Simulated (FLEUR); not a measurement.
CuI under changes of volume

One of the cells (28.515 Å³/atom); the others are scaled copies at fixed shape and fractional positions:

```
I Cu
1.0
     4.31000    0.00000    0.00000
    -2.15500    3.73257    0.00000
     0.00000    0.00000    7.09000
I Cu
2 2
Direct
  0.66667 0.33333 0.88500
  0.33333 0.66667 0.38500
  0.66667 0.33333 0.50000
  0.33333 0.66667 0.00000
```

Measurements of this composition are mostly on another form, of space group No. 216.

- Program: FLEUR MaX-R8.1 (later development tree)
- Functional: PBE
- Potentials or basis: all-electron
- Basis: FLAPW
- Kmax: 3.98 1/bohr
- k mesh: 7 × 7 × 4
- Occupations: fermi-dirac, width 0.05 eV
- Spin: no spin polarisation

| volume (Å³/atom) | energy over the lowest point (meV/atom) | gap on the mesh (eV) |
| --- | --- | --- |
| 26.804 | 8.50 | 1.26 |
| 27.374 | ? | ? |
| 27.945 | 0.00 | 1.14 |
| 28.515 | 0.35 | 1.09 |
| 29.085 | 3.26 | 1.04 |
| 29.655 | 8.29 | 0.99 |
| 30.226 | 15.27 | 0.95 |

**Question.** What does the run at 27.374 Å³/atom give?

**Answer.** Energy over the lowest point 2.81 meV/atom; gap on the mesh 1.20 eV.

Worked out: A Birch-Murnaghan fit of order 3 (a polynomial in V^(-2/3)) to the other rows has its minimum at 28.15 Å³/atom with B0 = V·E''(V) = 38 GPa and B' = 6.1 at fixed shape and positions, which overstates the stiffness. It gives 2.57 meV/atom at 27.374 Å³/atom, against the run's 2.81. A straight line through the other rows of the gap, of slope -2.59 eV per unit of ln V (its deformation potential), gives 1.20 eV, against the run's 1.20.

Energies are extrapolated to zero smearing.

Caveats: the plane-wave cutoff is short for the semicore states, which can make moduli rough; spin-orbit coupling is left out, which moves the levels of the heavy elements.

Time and hardware: 7 timed runs behind this (PBE equation of state; inputs of 4 atoms) needed 5.1 to 5.9 min of wall time each (median 5.5 min), on one thread of Arm Neoverse V2. Launch command: `inpgen -f crystal.txt -profile fastHighL; fleur_MPI`. The hosts were shared with other jobs.
